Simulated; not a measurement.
# ZrIn (P4/mmm): convergence with wavefunction cutoff

Aim: find how far wavefunction cutoff must go before the results for ZrIn settle, at PBEsol. This setting moves, with any that are tied to it; all else stays.

Everything below comes from runs of the program. Logs are shortened: lines on timing, memory, paths and dates and some standing lists are left out, and cuts for length are marked.

### Step 1. The structure

The structure is tetragonal, space group P4/mmm (No. 123). The conventional cell has a = 3.141 Å, b = 3.141 Å, c = 4.454 Å, α = 90.00°, β = 90.00°, γ = 90.00°. Around In (site symmetry 4/mmm) lie 4 In at 3.14 Å and 8 Zr at 3.15 Å. Zr (site symmetry 4/mmm) has 4 Zr at 3.14 Å and 8 In at 3.15 Å as nearest neighbours.

The cell comes from a database or a generator and needn't be the stable form of this composition.

### Step 2. With wavefunction cutoff 200 eV

File input.yaml:

```yaml
crystal:
  lattice:
    - [3.14064916, 0.0, 0.0]
    - [0.0, 3.14064916, 0.0]
    - [0.0, 0.0, 4.45410072]
  atoms:
    - { symbol: In, position: [0.5, 0.5, 0.5] }
    - { symbol: Zr, position: [0.0, 0.0, 0.0] }
hamiltonian:
  xc: pbesol
  pseudopotentials: { kind: paw }
kpoints:
  mp_grid: { grid: [7, 7, 5] }
scf:
  occupations: { method: gaussian, width: 0.05 }
output:
  forces: true
  stress: true
  eigenvalues: true
basis:
  ecutwfc: "200 eV"
```

Potentials or basis: built-in PAW.

Command:

```bash
$ dft run input.yaml --threads 2 --pin off --max-ram 5632MiB --backend cpu --events-out ev --progress --plain --runs-dir out
```

It took 0.59 s on 2 threads of Arm Neoverse V1, shared host; peak memory 0.27 GiB.

Results:

```yaml
Free_energy: -9645.4786 eV
Pressure: 3.1 GPa
Band_gap_on_the_k_mesh: none (metal or under the smearing width)
```

### Step 3. With wavefunction cutoff 250 eV

input.yaml, as its differences from that of step 2:

```diff
@@ -20,2 +20,2 @@
 basis:
-  ecutwfc: "200 eV"
+  ecutwfc: "250 eV"
```

Potentials or basis: built-in PAW.

Command:

```bash
$ dft run input.yaml --threads 2 --pin off --max-ram 5632MiB --backend cpu --events-out ev --progress --plain --runs-dir out
```

Run time: 0.63 s. Hardware: 2 threads of Arm Neoverse V1, shared host; peak memory 0.28 GiB.

Results:

```
Free energy            : -9653.6737 eV
Pressure               : -3.0 GPa
Band gap on the k mesh : none (metal or under the smearing width)
```

### Step 4. With wavefunction cutoff 300 eV

input.yaml, as its differences from that of step 3:

```diff
@@ -20,2 +20,2 @@
 basis:
-  ecutwfc: "250 eV"
+  ecutwfc: "300 eV"
```

Command:

```bash
$ dft run input.yaml --threads 2 --pin off --max-ram 5632MiB --backend cpu --events-out ev --progress --plain --runs-dir out
```

It took 0.68 s on 2 threads of Arm Neoverse V1, shared host; peak memory 0.28 GiB.

Results:

* Free energy: -9654.6991 eV
* Pressure: -3.1 GPa
* Band gap on the k mesh: none (metal or under the smearing width)

### Step 5. With wavefunction cutoff 350 eV

input.yaml, as its differences from that of step 4:

```diff
@@ -20,2 +20,2 @@
 basis:
-  ecutwfc: "300 eV"
+  ecutwfc: "350 eV"
```

Command:

```bash
$ dft run input.yaml --threads 2 --pin off --max-ram 5632MiB --backend cpu --events-out ev --progress --plain --runs-dir out
```

Wall time 0.74 s (2 threads of Arm Neoverse V1, shared host); peak memory 0.29 GiB.

What came out:

* Free energy: -9654.7880 eV
* Pressure: -3.1 GPa
* Band gap on the k mesh: none (metal or under the smearing width)

### Step 6. With wavefunction cutoff 400 eV

input.yaml, as its differences from that of step 5:

```diff
@@ -20,2 +20,2 @@
 basis:
-  ecutwfc: "350 eV"
+  ecutwfc: "400 eV"
```

Potentials or basis: built-in PAW.

Command:

```bash
$ dft run input.yaml --threads 2 --pin off --max-ram 5632MiB --backend cpu --events-out ev --progress --plain --runs-dir out
```

It took 0.86 s on 2 threads of Arm Neoverse V1, shared host; peak memory 0.31 GiB.

It converged, with:

- Free energy: -9654.7918 eV
- Pressure: -3.2 GPa
- Band gap on the k mesh: none (metal or under the smearing width)

### Step 7. With wavefunction cutoff 450 eV

input.yaml, as its differences from that of step 6:

```diff
@@ -20,2 +20,2 @@
 basis:
-  ecutwfc: "400 eV"
+  ecutwfc: "450 eV"
```

Command:

```bash
$ dft run input.yaml --threads 2 --pin off --max-ram 5632MiB --backend cpu --events-out ev --progress --plain --runs-dir out
```

Wall time 0.93 s (2 threads of Arm Neoverse V1, shared host); peak memory 0.32 GiB.

It converged, with:

- Free energy: -9654.7932 eV
- Pressure: -3.2 GPa
- Band gap on the k mesh: none (metal or under the smearing width)

### Step 8. With wavefunction cutoff 500 eV

input.yaml, as its differences from that of step 7:

```diff
@@ -20,2 +20,2 @@
 basis:
-  ecutwfc: "450 eV"
+  ecutwfc: "500 eV"
```

Command:

```bash
$ dft run input.yaml --threads 2 --pin off --max-ram 5632MiB --backend cpu --events-out ev --progress --plain --runs-dir out
```

It took 1 s on 2 threads of Arm Neoverse V1, shared host; peak memory 0.33 GiB.

Results (log left out):

```
Free energy            : -9654.7937 eV
Pressure               : -3.2 GPa
Band gap on the k mesh : none (metal or under the smearing width)
```

### Step 9. With wavefunction cutoff 600 eV

input.yaml, as its differences from that of step 8:

```diff
@@ -20,2 +20,2 @@
 basis:
-  ecutwfc: "500 eV"
+  ecutwfc: "600 eV"
```

Potentials or basis: built-in PAW.

Command:

```bash
$ dft run input.yaml --threads 2 --pin off --max-ram 5632MiB --backend cpu --events-out ev --progress --plain --runs-dir out
```

It took 1.3 s on 2 threads of Arm Neoverse V1, shared host; peak memory 0.35 GiB.

Results (log left out):

| Property | Result |
| --- | --- |
| Free energy | -9654.7940 eV |
| Pressure | -3.2 GPa |
| Band gap on the k mesh | none (metal or under the smearing width) |

### Step 10. With wavefunction cutoff 800 eV

input.yaml, as its differences from that of step 9:

```diff
@@ -20,2 +20,2 @@
 basis:
-  ecutwfc: "600 eV"
+  ecutwfc: "800 eV"
```

Potentials or basis: built-in PAW.

Command:

```bash
$ dft run input.yaml --threads 2 --pin off --max-ram 5632MiB --backend cpu --events-out ev --progress --plain --runs-dir out
```

What it wrote:

```text
Warning: RAYON_NUM_THREADS=2 ignored (pool sized by the plan → 2); use --threads N
Engine: dft, aarch64-unknown-linux-gnu
Pseudopotentials: kind: paw
Pseudopotential: In, paw, valence charge 13, recommended cutoff 420 eV (normal), In.paw
Pseudopotential: Zr, paw, valence charge 12, recommended cutoff 420 eV (normal), Zr.paw
Functional definition: PBEsol
  exchange = pbesol_x
  correlation = pbesol_c
Crystal: 2 atoms, lattice volume = 43.934 Å³
Basis set: ecut = 800 eV, 2261 PW (Γ), exchange–correlation on 60×60×90 points (8 copies of the dense FFT grid, shifted against one another)
Bands: 17, of which v1, the nominal top of the filled ones, is band 13 counted from 1 (12 counted from 0)
Symmetry: 16 space group operations
Space group: P4/mmm (ITA 123), of the structure as read, at distance tolerance 3.5e-5 Å
k-points: 30 of 245
Non-local potential: In, projectors of the file, l = 0: 2, l = 1: 2, l = 2: 2, l = 3: 2
Non-local potential: Zr, projectors of the file, l = 0: 3, l = 1: 2, l = 2: 2, l = 3: 2
PAW form: soft (Blöchl's): semilocal exchange-correlation on the pseudo side does not see the compensation charge
PAW frozen core: In, regenerated for the run's functional, and the local potential with it (the file was generated under x = pbe(κ = 0.804, μ = 0.2195149727645171), c = pbe(β = 0.06672455060314922))
PAW frozen core: Zr, regenerated for the run's functional, and the local potential with it (the file was generated under x = pbe(κ = 0.804, μ = 0.2195149727645171), c = pbe(β = 0.06672455060314922))
PAW one-centre angular grid: In, 590 points (default); XC on 64 Gauss nodes
PAW one-centre angular grid: Zr, 590 points (default); XC on 64 Gauss nodes
Initial density: superposition of atomic densities (neutral atoms: chi_scale 0, normalization atom), corrected by the library's trained network
Initial wavefunctions: pseudopotential atomic-orbital guess
Functional: x = pbesol(κ = 0.804, μ = 0.12345679012345678), c = pbesol(β = 0.046)
SCF iter   1: F=—  HF=-9654.797659 eV  |F-HF|=—  |Δ(HF+E_count)|=         —  Δρ=4.90e-3  dr2=8.31e-3  ethr=1.77e-3  ⟨swp⟩=5.9  Hψ=2594  notcnv=0
preconditioner: auto → Kerker (q_TF=auto, 2.484 Å⁻¹)  [metal: Δε(μ)=0.015 eV  Ē_g=12.234 eV  σ=0.050 eV  W_gap=0.17  n_scr=14 (ndim 8)  ℏωp=23.1 eV  f_vac=0.000  D(μ)=4.14/eV (n_scr^D=48)]
SCF iter   2: F=—  HF=-9654.794790 eV  |F-HF|=—  |Δ(HF+E_count)|=   2.87e-3  Δρ=2.35e-3  dr2=2.07e-3  ethr=3.33e-5  ⟨swp⟩=2.2  Hψ=941  notcnv=0  defer=2
SCF iter   3: F=—  HF=-9654.794281 eV  |F-HF|=—  |Δ(HF+E_count)|=   5.09e-4  Δρ=5.63e-4  dr2=1.74e-4  ethr=8.27e-6  ⟨swp⟩=2.0  Hψ=665  notcnv=0  defer=2
SCF iter   4: F=—  HF=-9654.794237 eV  |F-HF|=—  |Δ(HF+E_count)|=   4.41e-5  Δρ=1.08e-4  dr2=5.29e-6  ethr=6.97e-7  ⟨swp⟩=2.0  Hψ=606  notcnv=0  defer=2
SCF iter   5: F=—  HF=-9654.794239 eV  |F-HF|=—  |Δ(HF+E_count)|=   1.82e-6  Δρ=3.72e-5  dr2=5.93e-7  ethr=2.12e-8  ⟨swp⟩=2.0  Hψ=813  notcnv=0  defer=2
SCF iter   6: F=-9654.794239 eV  HF=-9654.794239 eV  |F-HF|=7.79e-9  |Δ(HF+E_count)|=   1.67e-7  Δρ=7.08e-6  dr2=2.54e-8  ethr=4.00e-10  ⟨swp⟩=6.4  Hψ=2356  notcnv=0
SCF 1 converged in 6 iterations: F = -9654.794239 eV  dr2 = 2.54e-8
SCF converged after 6 iterations
Free energy (F): -9654.794239 eV
Harris-Foulkes:  -9654.794239 eV  (|F-HF|=7.79e-9)
Internal energy: -9654.788785 eV  (E = F + TS)
E sigma→0 (E₀):  -9654.791512 eV
Entropy (-TS):   -0.005454 eV (-2.727 meV/atom)
Fermi energy:    13.548384 eV
--- Per-component energies (eV) ---
  E_band       = -79.905710
  E_kinetic    = 577.464857
  E_local      = -1571.159438  (includes V_loc(G=0)·N_el)
  E_nonlocal   = 449.405853
  E_hartree    = 570.062168
  E_xc         = -374.860195
  E_vxc        = -291.521550  (∫ρ·V_xc dr)
  E_paw        = -6983.923681  (= ΣΔE_a)
  E_vpaw       = -384.218765  (= ΣTr[D̂ρ^β])
  E_aug_tail   = -0.000001  (compensation charges beyond the density's cutoff)
  E_ewald      = -2322.179970
  E_core_change = 0.401623  (= ΣΔE_core)
  E_smearing   = -0.005454  (= −TS)
  E_closure    = 0.000000  (closes the sum)
  Σ components = -9654.794239   (vs F -9654.794239, Δ=0.00e0)
--- Forces (eV/Å), atoms counted from 1 ---
  atom   1  In     0.00000000     0.00000000     0.00000000
  atom   2  Zr    -0.00000000     0.00000000     0.00000000
  max |Σ_I F_I| component: 2.83e-29 eV/Å
--- Stress (GPa, compression-positive) ---
       -2.926247       0.000000       0.000000
        0.000000      -2.926247       0.000000
        0.000000       0.000000      -3.654512
  P = ⅓ Tr σ = -3.1690 GPa (-31.690 kbar)
--- Band table (eV; the first three rows and the last of 30) ---
  k-point 0: bands = ["-35.1578", "-13.3712", "-12.8483", "-12.8483", "-0.9776", "-0.7154", "-0.4853", "-0.4853", "-0.4126", "4.7116", "11.9034", "12.5491", "13.3464", "16.4777", "16.4777", "17.9633", "20.0787"]
  k-point 1: bands = ["-35.1576", "-13.3822", "-12.8486", "-12.8486", "-0.9758", "-0.7023", "-0.4802", "-0.4802", "-0.4122", "5.0606", "10.6844", "12.5416", "13.7892", "16.0297", "16.0297", "17.9541", "21.0884"]
  k-point 2: bands = ["-35.1571", "-13.3999", "-12.8490", "-12.8490", "-0.9728", "-0.6810", "-0.4720", "-0.4720", "-0.4116", "5.8779", "9.0172", "12.5293", "14.1234", "15.5145", "15.5145", "17.9393", "22.9650"]
  k-point 29: bands = ["-35.0447", "-13.3657", "-13.3629", "-13.2499", "-0.8068", "-0.6571", "-0.6520", "-0.3863", "-0.2408", "10.0476", "10.9312", "11.2389", "14.0205", "15.4381", "17.0942", "17.2450", "18.1375"]
```

Run time: 1.8 s. Hardware: 2 threads of Arm Neoverse V1, shared host; peak memory 0.38 GiB.

Results:

```
Free energy            : -9654.7942 eV
Pressure               : -3.2 GPa
Band gap on the k mesh : none (metal or under the smearing width)
```

### Step 11. The series at a glance

| wavefunction cutoff | energy less the tightest run, at zero smearing (meV/atom) | pressure (GPa) | SCF cycles | CPU time (s) | peak memory (GiB) |
| --- | --- | --- | --- | --- | --- |
| 200 eV | 4657.57 | 3.07 | 7 | 1 | 0.27 |
| 250 eV | 560.26 | -3.01 | 6 | 1.1 | 0.28 |
| 300 eV | 47.55 | -3.11 | 6 | 1.2 | 0.28 |
| 350 eV | 3.11 | -3.13 | 6 | 1.3 | 0.29 |
| 400 eV | 1.20 | -3.16 | 6 | 1.6 | 0.31 |
| 450 eV | 0.52 | -3.17 | 6 | 1.7 | 0.32 |
| 500 eV | 0.27 | -3.17 | 6 | 1.9 | 0.33 |
| 600 eV | 0.10 | -3.17 | 6 | 2.4 | 0.35 |
| 800 eV | 0.00 | -3.17 | 6 | 3.5 | 0.38 |

Against the tightest run, the energy stays within 1 meV/atom from 450 eV on; the pressure stays within 0.1 GPa from 300 eV on. The tightest run that finished is the yardstick and may itself not be fully converged.

Caveats: the PAW data sets come from PBE, with cores solved anew for the run's functional, which leaves a small shift of forces and pressure.
